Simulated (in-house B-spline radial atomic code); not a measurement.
**Th¹⁰⁺: excited configurations**

Wanted: excitation energies of Th¹⁰⁺ as differences of total energies (ΔSCF).

Method: Dirac-Hartree-Fock, average of configuration, Fermi nucleus, basis-set limit. Code: in-house B-spline radial atomic code version 1.

## Step 1: What is computed

- element: thorium (Z = 90)
- charge: +10
- electrons: 80
- configuration: [Xe] 4f14 5d10 6s2
- Hamiltonian: Dirac-Coulomb
- nucleus: Fermi, rms radius 5.785 fm

Outer shells as boxes (Hund's rule):

[Xe] 4f14 5d10 6s2
```
[Xe] core
4f [↑↓][↑↓][↑↓][↑↓][↑↓][↑↓][↑↓]
5d [↑↓][↑↓][↑↓][↑↓][↑↓]
6s [↑↓]
```

Settings of the run:

```ini
Z = 90
electrons = 80.0
configuration = [Xe] 4f14 5d10 6s2
hamiltonian = dirac
method = hf
spin_polarised = False
nucleus = fermi
rms_radius = 5.7848
mass_number = 232
atomic_mass = 232.038053606
speed_of_light = 137.035999084
```

The reference is known from an earlier run: -26487.874075 hartree in all. Up to eight levels, counted from the top:

| orbital | occupation | energy (eV) | <r> (bohr) |
| --- | --- | --- | --- |
| 4f5/2 | 6 | -497.41 | 0.3664 |
| 4f7/2 | 8 | -487.65 | 0.3717 |
| 5s1/2 | 2 | -441.19 | 0.7003 |
| 5p1/2 | 2 | -377.72 | 0.7313 |
| 5p3/2 | 4 | -329.78 | 0.8032 |
| 5d3/2 | 4 | -233.00 | 0.8925 |
| 5d5/2 | 6 | -225.71 | 0.9185 |
| 6s1/2 | 2 | -165.31 | 1.421 |

## Step 2: [Xe] 4f14 5d10 6s1 6p1

The settings differ from step 1 so:

```diff
@@ -2,3 +2,3 @@
 electrons = 80.0
-configuration = [Xe] 4f14 5d10 6s2
+configuration = [Xe] 4f14 5d10 6s1 6p1
 hamiltonian = dirac
```

From the run's result record (rounded, not every field):

```text
{
  "status": "converged",
  "scf [iteration, energy, orbital gradient]": [
    [1, -26468.8817893, 1.55],
    [2, -26484.618854, 0.439],
    [3, -26486.7629282, 0.14],
    [4, -26486.9144364, 0.0493],
    [5, -26486.932416, 0.0115],
    [6, -26486.9338801, 0.00385],
    [7, -26486.9340384, 7.47e-05],
    [8, -26486.9340385, 1.25e-05],
    [9, -26486.9340385, 5.68e-07]
  ],
  "energy [hartree]": {"total": -26486.9340385, "kinetic": 32014.9567266, "nuclear": -67581.0287893, "coulomb": 9522.22666046, "exact_exchange": -443.088636193},
  "breit [hartree]": {"gaunt": 38.76192, "retardation": -4.093903, "frequency_dependence": -0.8996357},
  "qed [hartree]": {"self_energy": 30.8213, "uehling": -7.431299, "wichmann_kroll": 0.3857229},
  "recoil [hartree]": 0.03603892,
  "total_with_corrections [hartree]": -26429.3538873,
  "orbitals [hartree, bohr; first row names the columns]": [
    ["name", "occ", "eps", "<r>"],
    ["1s1/2", 2.0, -4063.3605, 0.014104],
    ["2s1/2", 2.0, -763.43154, 0.058446],
    ["2p1/2", 2.0, -734.78695, 0.047526],
    ["2p3/2", 4.0, -608.4692, 0.057441],
    ["3s1/2", 2.0, -197.95322, 0.15192],
    ["3p1/2", 2.0, -184.98201, 0.14306],
    ["3p3/2", 4.0, -155.73788, 0.16086],
    ["3d3/2", 4.0, -135.16079, 0.13913],
    ["3d5/2", 6.0, -129.2075, 0.14443],
    ["4s1/2", 2.0, -54.998345, 0.33127],
    ["4p1/2", 2.0, -49.155297, 0.3303],
    ["4p3/2", 4.0, -41.516998, 0.36476],
    ["4d3/2", 4.0, -32.132208, 0.36288],
    ["4d5/2", 6.0, -30.708172, 0.37354],
    ["5s1/2", 2.0, -16.262926, 0.70129],
    ["5p1/2", 2.0, -13.942446, 0.73056],
    ["5p3/2", 4.0, -12.177497, 0.8018],
    ["4f5/2", 6.0, -18.342123, 0.36634],
    ["4f7/2", 8.0, -17.983551, 0.37169],
    ["5d3/2", 4.0, -8.617122, 0.89136],
    ["5d5/2", 6.0, -8.3470404, 0.91686],
    ["6s1/2", 1.0, -6.1753222, 1.4172],
    ["6p1/2", 0.33333, -5.409655, 1.5239],
    ["6p3/2", 0.66667, -4.9901649, 1.6498]
  ],
  "sum_r [bohr^k]": {"-1": 751.0241, "1": 32.9355, "2": 24.9333},
  "energy_minus_base [hartree]": 0.940036017,
  "energy_minus_base_with_corrections [hartree]": 0.93489979
}
```

Wall time 1.9 s (1 thread, shared host).

energy_minus_base is the energy less that of the reference run.

## Step 3: Configuration [Kr] 4d10 4f14 5s2 5p5 5d10 6s2 7d1

The settings differ from step 2 so:

```diff
@@ -2,3 +2,3 @@
 electrons = 80.0
-configuration = [Xe] 4f14 5d10 6s1 6p1
+configuration = [Kr] 4d10 4f14 5s2 5p5 5d10 6s2 7d1
 hamiltonian = dirac
```

From the record:

```text
{
  "status": "converged",
  "scf [iteration, energy, orbital gradient]": [
    [1, -26458.5436034, 1.55],
    [2, -26475.3408733, 0.374],
    [3, -26477.5016422, 0.124],
    [4, -26477.6617005, 0.0456],
    [5, -26477.6811301, 0.0104],
    [6, -26477.6827277, 0.00459],
    [7, -26477.6829042, 0.000244],
    [8, -26477.6829045, 2.02e-05],
    [9, -26477.6829045, 6.35e-07]
  ],
  "energy [hartree]": {"total": -26477.6829045, "kinetic": 32005.0909741, "nuclear": -67511.1740344, "coulomb": 9469.78619794, "exact_exchange": -441.38604213},
  "breit [hartree]": {"gaunt": 38.73879, "retardation": -4.090176, "frequency_dependence": -0.8980544},
  "qed [hartree]": {"self_energy": 30.82688, "uehling": -7.433259, "wichmann_kroll": 0.385812},
  "recoil [hartree]": 0.03605549,
  "total_with_corrections [hartree]": -26420.1168617,
  "orbitals [hartree, bohr; first row names the columns]": [
    ["name", "occ", "eps", "<r>"],
    ["1s1/2", 2.0, -4064.1502, 0.014104],
    ["2s1/2", 2.0, -764.17585, 0.058444],
    ["2p1/2", 2.0, -735.53294, 0.047525],
    ["2p3/2", 4.0, -609.20846, 0.05744],
    ["3s1/2", 2.0, -198.66552, 0.15191],
    ["3p1/2", 2.0, -185.68829, 0.14306],
    ["3p3/2", 4.0, -156.44203, 0.16087],
    ["3d3/2", 4.0, -135.87359, 0.13912],
    ["3d5/2", 6.0, -129.91946, 0.14442],
    ["4s1/2", 2.0, -55.68125, 0.33117],
    ["4p1/2", 2.0, -49.827587, 0.33051],
    ["4p3/2", 4.0, -42.185114, 0.36504],
    ["4d3/2", 4.0, -32.809742, 0.36255],
    ["4d5/2", 6.0, -31.384896, 0.37321],
    ["4f5/2", 6.0, -19.019233, 0.36568],
    ["4f7/2", 8.0, -18.660572, 0.37101],
    ["5s1/2", 2.0, -16.761857, 0.69645],
    ["5p1/2", 1.6667, -14.49266, 0.72621],
    ["5p3/2", 3.3333, -12.708876, 0.7961],
    ["5d3/2", 4.0, -9.0865659, 0.88106],
    ["5d5/2", 6.0, -8.8082631, 0.9056],
    ["6s1/2", 2.0, -6.4294478, 1.3895],
    ["7d3/2", 0.4, -2.4605105, 3.161],
    ["7d5/2", 0.6, -2.4294738, 3.2036]
  ],
  "sum_r [bohr^k]": {"-1": 750.248, "1": 34.9418, "2": 34.42687},
  "energy_minus_base [hartree]": 10.1911701,
  "energy_minus_base_with_corrections [hartree]": 10.1719253
}
```

It took 1.9 s on 1 thread, shared host.

## Step 4: Run with [Xe] 4f14 5d9 6s2 7f1

The settings differ from step 3 so:

```diff
@@ -2,3 +2,3 @@
 electrons = 80.0
-configuration = [Kr] 4d10 4f14 5s2 5p5 5d10 6s2 7d1
+configuration = [Xe] 4f14 5d9 6s2 7f1
 hamiltonian = dirac
```

From the record:

```text
{
  "status": "converged",
  "scf [iteration, energy, orbital gradient]": [
    [1, -26463.00653, 1.54],
    [2, -26479.5047888, 0.356],
    [3, -26481.2339191, 0.116],
    [4, -26481.3603109, 0.0437],
    [5, -26481.3770243, 0.0088],
    [6, -26481.3781342, 0.00396],
    [7, -26481.3782784, 0.000262],
    [8, -26481.3782787, 2.28e-05],
    [9, -26481.3782787, 8.23e-07]
  ],
  "energy [hartree]": {"total": -26481.3782787, "kinetic": 32010.9383951, "nuclear": -67523.9358911, "coulomb": 9473.66531189, "exact_exchange": -442.046094587},
  "breit [hartree]": {"gaunt": 38.75732, "retardation": -4.092833, "frequency_dependence": -0.8992823},
  "qed [hartree]": {"self_energy": 30.83, "uehling": -7.433525, "wichmann_kroll": 0.3858314},
  "recoil [hartree]": 0.0360421,
  "total_with_corrections [hartree]": -26423.7947239,
  "orbitals [hartree, bohr; first row names the columns]": [
    ["name", "occ", "eps", "<r>"],
    ["1s1/2", 2.0, -4064.0296, 0.014104],
    ["2s1/2", 2.0, -764.10535, 0.058445],
    ["2p1/2", 2.0, -735.45766, 0.047526],
    ["2p3/2", 4.0, -609.13886, 0.05744],
    ["3s1/2", 2.0, -198.60544, 0.15191],
    ["3p1/2", 2.0, -185.63106, 0.14305],
    ["3p3/2", 4.0, -156.38399, 0.16086],
    ["3d3/2", 4.0, -135.81012, 0.13912],
    ["3d5/2", 6.0, -129.85596, 0.14442],
    ["4s1/2", 2.0, -55.629891, 0.33117],
    ["4p1/2", 2.0, -49.778846, 0.33027],
    ["4p3/2", 4.0, -42.138293, 0.36469],
    ["4d3/2", 4.0, -32.749944, 0.36312],
    ["4d5/2", 6.0, -31.325187, 0.37381],
    ["5s1/2", 2.0, -16.819612, 0.6974],
    ["5p1/2", 2.0, -14.463582, 0.72738],
    ["5p3/2", 4.0, -12.677799, 0.79787],
    ["4f5/2", 6.0, -18.962994, 0.36592],
    ["4f7/2", 8.0, -18.604099, 0.37125],
    ["5d3/2", 3.6, -9.1247729, 0.88186],
    ["5d5/2", 5.4, -8.8504647, 0.90654],
    ["6s1/2", 2.0, -6.4639901, 1.392],
    ["7f5/2", 0.42857, -1.857689, 3.941],
    ["7f7/2", 0.57143, -1.8505161, 3.9587]
  ],
  "sum_r [bohr^k]": {"-1": 750.3898, "1": 35.61487, "2": 40.52525},
  "energy_minus_base [hartree]": 6.49579579,
  "energy_minus_base_with_corrections [hartree]": 6.4940632
}
```

Wall time 1.9 s (1 thread, shared host).

## Step 5: Configuration [Xe] 4f14 5d9 6s2 8f1

The settings differ from step 4 so:

```diff
@@ -2,3 +2,3 @@
 electrons = 80.0
-configuration = [Xe] 4f14 5d9 6s2 7f1
+configuration = [Xe] 4f14 5d9 6s2 8f1
 hamiltonian = dirac
```

From the record:

```text
{
  "status": "converged",
  "scf [iteration, energy, orbital gradient]": [
    [1, -26462.4633132, 1.54],
    [2, -26479.0021863, 0.356],
    [3, -26480.7178434, 0.116],
    [4, -26480.8443479, 0.0437],
    [5, -26480.8610432, 0.00884],
    [6, -26480.8621701, 0.00395],
    [7, -26480.8623132, 0.000263],
    [8, -26480.8623136, 2.24e-05],
    [9, -26480.8623136, 7.77e-07]
  ],
  "energy [hartree]": {"total": -26480.8623136, "kinetic": 32010.4492636, "nuclear": -67516.1031049, "coulomb": 9466.82128072, "exact_exchange": -442.029752964},
  "breit [hartree]": {"gaunt": 38.75747, "retardation": -4.092848, "frequency_dependence": -0.8992878},
  "qed [hartree]": {"self_energy": 30.83008, "uehling": -7.433541, "wichmann_kroll": 0.3858322},
  "recoil [hartree]": 0.03604125,
  "total_with_corrections [hartree]": -26423.2785723,
  "orbitals [hartree, bohr; first row names the columns]": [
    ["name", "occ", "eps", "<r>"],
    ["1s1/2", 2.0, -4064.117, 0.014104],
    ["2s1/2", 2.0, -764.1934, 0.058445],
    ["2p1/2", 2.0, -735.54555, 0.047526],
    ["2p3/2", 4.0, -609.2269, 0.05744],
    ["3s1/2", 2.0, -198.69405, 0.15191],
    ["3p1/2", 2.0, -185.71962, 0.14305],
    ["3p3/2", 4.0, -156.47251, 0.16086],
    ["3d3/2", 4.0, -135.89861, 0.13912],
    ["3d5/2", 6.0, -129.94446, 0.14442],
    ["4s1/2", 2.0, -55.71741, 0.33117],
    ["4p1/2", 2.0, -49.866325, 0.33026],
    ["4p3/2", 4.0, -42.225528, 0.36468],
    ["4d3/2", 4.0, -32.83716, 0.36312],
    ["4d5/2", 6.0, -31.412339, 0.3738],
    ["5s1/2", 2.0, -16.904352, 0.69731],
    ["5p1/2", 2.0, -14.547863, 0.72727],
    ["5p3/2", 4.0, -12.761331, 0.79771],
    ["4f5/2", 6.0, -19.050087, 0.3659],
    ["4f7/2", 8.0, -18.691157, 0.37123],
    ["5d3/2", 3.6, -9.2071331, 0.88157],
    ["5d5/2", 5.4, -8.9325894, 0.90621],
    ["6s1/2", 2.0, -6.5409381, 1.3907],
    ["8f5/2", 0.42857, -1.3399487, 5.6513],
    ["8f7/2", 0.57143, -1.335545, 5.6718]
  ],
  "sum_r [bohr^k]": {"-1": 750.3027, "1": 37.32007, "2": 58.99427},
  "energy_minus_base [hartree]": 7.01176095,
  "energy_minus_base_with_corrections [hartree]": 7.01021477
}
```

It took 2 s on 1 thread, shared host.

## Step 6: Configuration [Kr] 4d9 4f14 5s2 5p6 5d10 6s2 7f1

The settings differ from step 5 so:

```diff
@@ -2,3 +2,3 @@
 electrons = 80.0
-configuration = [Xe] 4f14 5d9 6s2 8f1
+configuration = [Kr] 4d9 4f14 5s2 5p6 5d10 6s2 7f1
 hamiltonian = dirac
```

From the record:

```text
{
  "status": "converged",
  "scf [iteration, energy, orbital gradient]": [
    [1, -26436.3746195, 1.54],
    [2, -26456.0298192, 0.509],
    [3, -26458.6767726, 0.139],
    [4, -26458.8617738, 0.0493],
    [5, -26458.8829501, 0.0126],
    [6, -26458.8848354, 0.00519],
    [7, -26458.8850142, 0.0003],
    [8, -26458.8850148, 2.54e-05],
    [9, -26458.8850148, 1.03e-06],
    [10, -26458.8850148, 4.58e-08]
  ],
  "energy [hartree]": {"total": -26458.8850148, "kinetic": 31989.169733, "nuclear": -67430.0841695, "coulomb": 9421.0331848, "exact_exchange": -439.003763092},
  "breit [hartree]": {"gaunt": 38.72377, "retardation": -4.088281, "frequency_dependence": -0.8996816},
  "qed [hartree]": {"self_energy": 30.83451, "uehling": -7.43459, "wichmann_kroll": 0.3858864},
  "recoil [hartree]": 0.03606265,
  "total_with_corrections [hartree]": -26401.3273385,
  "orbitals [hartree, bohr; first row names the columns]": [
    ["name", "occ", "eps", "<r>"],
    ["1s1/2", 2.0, -4065.0973, 0.014104],
    ["2s1/2", 2.0, -765.15508, 0.058441],
    ["2p1/2", 2.0, -736.51603, 0.047523],
    ["2p3/2", 4.0, -610.18635, 0.057435],
    ["3s1/2", 2.0, -199.5164, 0.15187],
    ["3p1/2", 2.0, -186.55209, 0.14301],
    ["3p3/2", 4.0, -157.28568, 0.16079],
    ["3d3/2", 4.0, -136.72993, 0.1392],
    ["3d5/2", 6.0, -130.76987, 0.1445],
    ["4s1/2", 2.0, -56.280494, 0.33038],
    ["4p1/2", 2.0, -50.402401, 0.32935],
    ["4p3/2", 4.0, -42.711663, 0.36349],
    ["4d3/2", 3.6, -33.407206, 0.36306],
    ["4d5/2", 5.4, -31.970102, 0.37369],
    ["4f5/2", 6.0, -19.587094, 0.3625],
    ["4f7/2", 8.0, -19.223069, 0.36764],
    ["5s1/2", 2.0, -17.104112, 0.69211],
    ["5p1/2", 2.0, -14.740162, 0.72102],
    ["5p3/2", 4.0, -12.910459, 0.79036],
    ["5d3/2", 4.0, -9.2814018, 0.86922],
    ["5d5/2", 6.0, -8.9960681, 0.89357],
    ["6s1/2", 2.0, -6.5161203, 1.3819],
    ["7f5/2", 0.42857, -1.8702256, 3.9133],
    ["7f7/2", 0.57143, -1.8628978, 3.9311]
  ],
  "sum_r [bohr^k]": {"-1": 749.347, "1": 35.85428, "2": 40.58302},
  "energy_minus_base [hartree]": 28.9890597,
  "energy_minus_base_with_corrections [hartree]": 28.9614485
}
```

Run time: 2 s. Hardware: 1 thread, shared host.

## Step 7: [Xe] 4f14 5d10 6s1 9g1

The settings differ from step 6 so:

```diff
@@ -2,3 +2,3 @@
 electrons = 80.0
-configuration = [Kr] 4d9 4f14 5s2 5p6 5d10 6s2 7f1
+configuration = [Xe] 4f14 5d10 6s1 9g1
 hamiltonian = dirac
```

From the record:

```text
{
  "status": "converged",
  "scf [iteration, energy, orbital gradient]": [
    [1, -26463.9502546, 1.54],
    [2, -26480.5808163, 0.44],
    [3, -26482.4388926, 0.147],
    [4, -26482.5753295, 0.0532],
    [5, -26482.5921223, 0.0117],
    [6, -26482.5934182, 0.00392],
    [7, -26482.5935646, 7.05e-05],
    [8, -26482.5935646, 9.88e-06],
    [9, -26482.5935646, 4.19e-07]
  ],
  "energy [hartree]": {"total": -26482.5935646, "kinetic": 32010.1373785, "nuclear": -67531.781971, "coulomb": 9481.92996639, "exact_exchange": -442.878938564},
  "breit [hartree]": {"gaunt": 38.75583, "retardation": -4.092966, "frequency_dependence": -0.8993576},
  "qed [hartree]": {"self_energy": 30.82092, "uehling": -7.431325, "wichmann_kroll": 0.3857227},
  "recoil [hartree]": 0.03603701,
  "total_with_corrections [hartree]": -26425.018705,
  "orbitals [hartree, bohr; first row names the columns]": [
    ["name", "occ", "eps", "<r>"],
    ["1s1/2", 2.0, -4063.9044, 0.014104],
    ["2s1/2", 2.0, -763.96245, 0.058445],
    ["2p1/2", 2.0, -735.31938, 0.047526],
    ["2p3/2", 4.0, -608.99975, 0.057441],
    ["3s1/2", 2.0, -198.47464, 0.15192],
    ["3p1/2", 2.0, -185.5032, 0.14306],
    ["3p3/2", 4.0, -156.25827, 0.16086],
    ["3d3/2", 4.0, -135.6835, 0.13913],
    ["3d5/2", 6.0, -129.72991, 0.14442],
    ["4s1/2", 2.0, -55.510327, 0.33125],
    ["4p1/2", 2.0, -49.66648, 0.33029],
    ["4p3/2", 4.0, -42.026745, 0.36473],
    ["4d3/2", 4.0, -32.643936, 0.3628],
    ["4d5/2", 6.0, -31.219495, 0.37346],
    ["5s1/2", 2.0, -16.751083, 0.70093],
    ["5p1/2", 2.0, -14.428056, 0.72998],
    ["5p3/2", 4.0, -12.658874, 0.80062],
    ["4f5/2", 6.0, -18.853851, 0.3662],
    ["4f7/2", 8.0, -18.495129, 0.37154],
    ["5d3/2", 4.0, -9.0934829, 0.8877],
    ["5d5/2", 6.0, -8.8221281, 0.9129],
    ["6s1/2", 1.0, -6.5475863, 1.4006],
    ["9g7/2", 0.44444, -0.78329163, 9.5404],
    ["9g9/2", 0.55556, -0.7834811, 9.5392]
  ],
  "sum_r [bohr^k]": {"-1": 750.4769, "1": 40.80277, "2": 125.3724},
  "energy_minus_base [hartree]": 5.28050992,
  "energy_minus_base_with_corrections [hartree]": 5.27008207
}
```

It took 2.3 s on 1 thread, shared host.

## Step 8: All configurations in order

| net move | configuration | energy above the reference (eV) | with Breit, QED, recoil (eV) | largest <r> (bohr) |
| --- | --- | --- | --- | --- |
| 6s → 6p | [Xe] 4f14 5d10 6s1 6p1 | 25.580 | 25.440 | 1.65 |
| 6s → 9g | [Xe] 4f14 5d10 6s1 9g1 | 143.69 | 143.41 | 9.54 |
| 5d → 7f | [Xe] 4f14 5d9 6s2 7f1 | 176.76 | 176.71 | 3.96 |
| 5d → 8f | [Xe] 4f14 5d9 6s2 8f1 | 190.80 | 190.76 | 5.67 |
| 5p → 7d | [Kr] 4d10 4f14 5s2 5p5 5d10 6s2 7d1 | 277.32 | 276.79 | 3.20 |
| 4d → 7f | [Kr] 4d9 4f14 5s2 5p6 5d10 6s2 7f1 | 788.83 | 788.08 | 3.93 |

Quantum defects of the promoted electron, δ = n − ζ/√(−2ε) with ζ = 11 and ε its orbital energy in hartree:

| promotion | δ |
| --- | --- |
| 6s → 9g | 0.212 |
| 5d → 7f | 1.287 |
| 5d → 8f | 1.274 |
| 5p → 7d | 2.022 |
| 4d → 7f | 1.306 |

The lowest of them is 6s → 6p at 25.580 eV and the highest 4d → 7f at 788.83 eV. 4 of them lie more than 2 % above the ionisation threshold that Koopmans' theorem gives (165.31 eV), where such states can decay by emitting an electron. Of those tabulated, the defect is largest for 7d (2.02) and least for 9g (0.21): low angular momentum penetrates the core, high angular momentum stays outside it. These are averages over configurations, without correlation, not spectroscopic levels.
